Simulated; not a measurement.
**NaAsH+ (triplet): correlated methods under varied settings**

What do other methods and options give for NaAsH+ (triplet) at this geometry, and how long do they take?

Method: the settings change from run to run; program: unnamed code, Gaussian basis.

43 further runs of the same task are left out: 15 for a known fault of the program, 14 that didn't finish, 14 set aside as unsound or not needed.

## Step 1: What is computed

The geometry is a PBE0/def2-TZVP stationary point (not a proven minimum) of the parent state, kept for this charge and spin. No spin-orbit coupling is included. The filled d shell of As may be among the frozen orbitals whatever the setting's name suggests; the logs give the count.

3 atoms, charge 1, spin multiplicity 3.

Atoms are counted from 1 here; the program's logs count them from 0.

Bond lengths: As1–H3 1.537 Å.

Geometry (Å):

```xyz
3

As    0.0000    0.0000    0.7770
Na    0.0000    0.0000   -3.0915
H     0.0000    0.0000    2.3144
```

## Step 2: CASCI(6,4)/cc-pVDZ

Contents of in.yaml:

```yaml
crystal:
  periodic: [false, false, false]
  atoms:
    - {symbol: As, position_ang: [0.000000, 0.000000, 0.777033]}
    - {symbol: Na, position_ang: [0.000000, 0.000000, -3.091467]}
    - {symbol: H, position_ang: [0.000000, 0.000000, 2.314433]}
basis:
  gaussian: {orbitals: cc-pVDZ, fitting: {mean_field: def2-universal-jkfit}}
total_charge: 1
magnetization: {spin_polarized: false, initial_magnetization: 2}
correlation: {active_space: {window: {electrons: 6, orbitals: 4}, fixed_orbitals: true}}
```

Command:

```bash
> dft run in.yaml --threads 1 --pin off --events-out ev --progress --plain --max-ram 2393MiB
```

What it wrote:

```text
Functional definition: HF
  name "HF"
  cite "Fock, Z. Phys. 61, 126 (1930) doi:10.1007/BF01340294"
  parent pbe
  exchange = exact_x
  correlation = 0
396 factors; integrals over basis functions are off by at most 4.1e-1 eV
mean field evaluation 1: about -65209.2252 eV, gradient 9.3e0 eV
mean field evaluation 2: about -65209.5369 eV, gradient 2.7e0 eV
mean field evaluation 4: about -65209.5620 eV, gradient 9.6e-2 eV
mean field -65209.56221494 eV, -2396.4072107702 hartree, gradient 6.6e-7 eV, S^2 2.000000; 0 other end points of the search recorded, 0 dependent functions left out
reference -65209.56221494 eV, -2396.4072107702 hartree; 23, 21 occupied and 27, 29 virtual orbitals, 396 factors
state -65209.56221494 eV, -2396.4072107702 hartree
Total energy: -65209.56221494 eV, -2396.4072107702 hartree
```

Wall time 0.3 s (1 thread of Arm Neoverse V1, shared host).

From the report: 2 determinants; active occupations 2.00, 2.00, 1.00, 1.00. With so small a space the active step adds no correlation: the energy is the mean field's.

## Step 3: NEVPT2(4,4)/STO-3G

Contents of in.yaml:

```yaml
crystal:
  periodic: [false, false, false]
  atoms:
    - {symbol: As, position_ang: [0.000000, 0.000000, 0.777033]}
    - {symbol: Na, position_ang: [0.000000, 0.000000, -3.091467]}
    - {symbol: H, position_ang: [0.000000, 0.000000, 2.314433]}
basis:
  gaussian: {orbitals: STO-3G}
total_charge: 1
magnetization: {spin_polarized: false, initial_magnetization: 2}
correlation: {method: sc_nevpt2, electrons: outside_noble_gas, active_space: {window: {electrons: 4, orbitals: 4}}}
output: {forces: true}
```

The command is unchanged.

What it wrote, cut to the lines that bear on the results:

```text
Functional definition: HF
  name "HF"
  cite "Fock, Z. Phys. 61, 126 (1930) doi:10.1007/BF01340294"
  parent pbe
[...]
266 factors; integrals over basis functions are off by at most 6.9e-5 eV
[...]
mean field -64480.60934632 eV, -2369.6186869506 hartree, gradient 3.0e-6 eV, S^2 2.000000; 0 other end points of the search recorded, 0 dependent functions left out
reference -64480.60934632 eV, -2369.6186869506 hartree; 23, 21 occupied and 5, 7 virtual orbitals, 266 factors
state -64481.18958118 eV, -2369.6400101884 hartree
state -64481.18958118 eV, -2369.6400101884 hartree; corrected -64481.25237160 eV, -2369.6423176938 hartree
[...]
Total energy: -64481.25237160 eV, -2369.6423176938 hartree
Atom 0 at     0.000000     0.000000     0.777033 Å, force    -0.000000    -0.000000     0.654328 eV/Å
Atom 1 at     0.000000     0.000000    -3.091467 Å, force    -0.000000     0.000000     0.260143 eV/Å
Atom 2 at     0.000000     0.000000     2.314433 Å, force     0.000000     0.000000    -0.914471 eV/Å
Dipole moment:    -0.000000    -0.000000    -2.715726 e Å
```

Run time: 0.51 s. Hardware: 1 thread of Arm Neoverse V1, shared host.

From the report: 10 determinants; active occupations 1.96, 1.00, 1.00, 0.04.

## Step 4: BCCD on UHF/cc-pVDZ

Contents of in.yaml:

```yaml
crystal:
  periodic: [false, false, false]
  atoms:
    - {symbol: As, position_ang: [0.000000, 0.000000, 0.777033]}
    - {symbol: Na, position_ang: [0.000000, 0.000000, -3.091467]}
    - {symbol: H, position_ang: [0.000000, 0.000000, 2.314433]}
basis:
  gaussian: {orbitals: cc-pVDZ}
total_charge: 1
magnetization: {spin_polarized: true, initial_magnetization: 2}
correlation: {method: bccd, electrons: outside_noble_gas}
accuracy: high
scf: {lower_state_search: light}
output: {forces: true}
```

Launched as before.

What it wrote, cut to the lines that bear on the results:

```text
Functional definition: HF
  name "HF"
  cite "Fock, Z. Phys. 61, 126 (1930) doi:10.1007/BF01340294"
  parent pbe
[...]
943 factors; integrals over basis functions are off by at most 4.5e-9 eV
[...]
mean field -65209.72696597 eV, -2396.4132652591 hartree, gradient 2.5e-8 eV, S^2 2.020626; 0 other end points of the search recorded, 0 dependent functions left out
19 core orbitals not correlated: weight in the atoms' cores, before any rotation towards them, 1.000 or more for the frozen orbitals, at most 0.000 for the correlated occupied ones
reference -65209.72696597 eV, -2396.4132652591 hartree; 4, 2 occupied and 27, 29 virtual orbitals, 943 factors
second order -2.01341920 eV of doubles, -0.00000000 eV of singles
cycle   1  -2.41158793 eV  change   -4.0e-1 eV  update   4.9e-2
[...]
cycle  23  -2.55813050 eV  change   7.1e-13 eV  update  3.3e-10
[...]
Total energy: -65212.28509647 eV, -2396.5072748208 hartree
Atom 0 at     0.000000     0.000000     0.777033 Å, force    -0.000000     0.000000     0.090558 eV/Å
Atom 1 at     0.000000     0.000000    -3.091467 Å, force    -0.000000     0.000000     0.159709 eV/Å
Atom 2 at     0.000000     0.000000     2.314433 Å, force     0.000000    -0.000000    -0.250267 eV/Å
Dipole moment:     0.000000    -0.000000    -2.590589 e Å
```

It took 6 s on 1 thread of Arm Neoverse V1, shared host.

From the report: ⟨S²⟩ of the determinant 2.021 (pure triplet: 2.00); correlation -2.5581 eV; largest double amplitude 0.04.

## Step 5: The runs in one table

Where basis and cores are those of an earlier FCI/cc-pVDZ run (-65212.3391 eV), and the state is the same kind, the miss against it is given.

| level | correlated | functions | energy (eV) | from FCI (meV) | time |
| --- | --- | --- | --- | --- | --- |
| CASCI(6,4)/cc-pVDZ |  | 50 | -65209.5622 | 2776.9 | 0.3 s |
| NEVPT2(4,4)/STO-3G | outside noble gas | 28 | -64481.2524 |  | 0.51 s |
| BCCD on UHF/cc-pVDZ | outside noble gas | 50 | -65212.2851 | 54.0 | 6 s |

## Step 6: Summary of results

```
quantity                      value
    runs                          3
quickest  CASCI(6,4)/cc-pVDZ, 0.3 s
 slowest   BCCD on UHF/cc-pVDZ, 6 s
```

What this shows: Total energies in different bases, with other cores or another treatment of relativity can't be set against each other. BCCD on UHF/cc-pVDZ took 20 times as long as CASCI(6,4)/cc-pVDZ; the jobs differ in more than the method. Hartree-Fock, CASSCF and CASCI lack dynamic correlation by design.
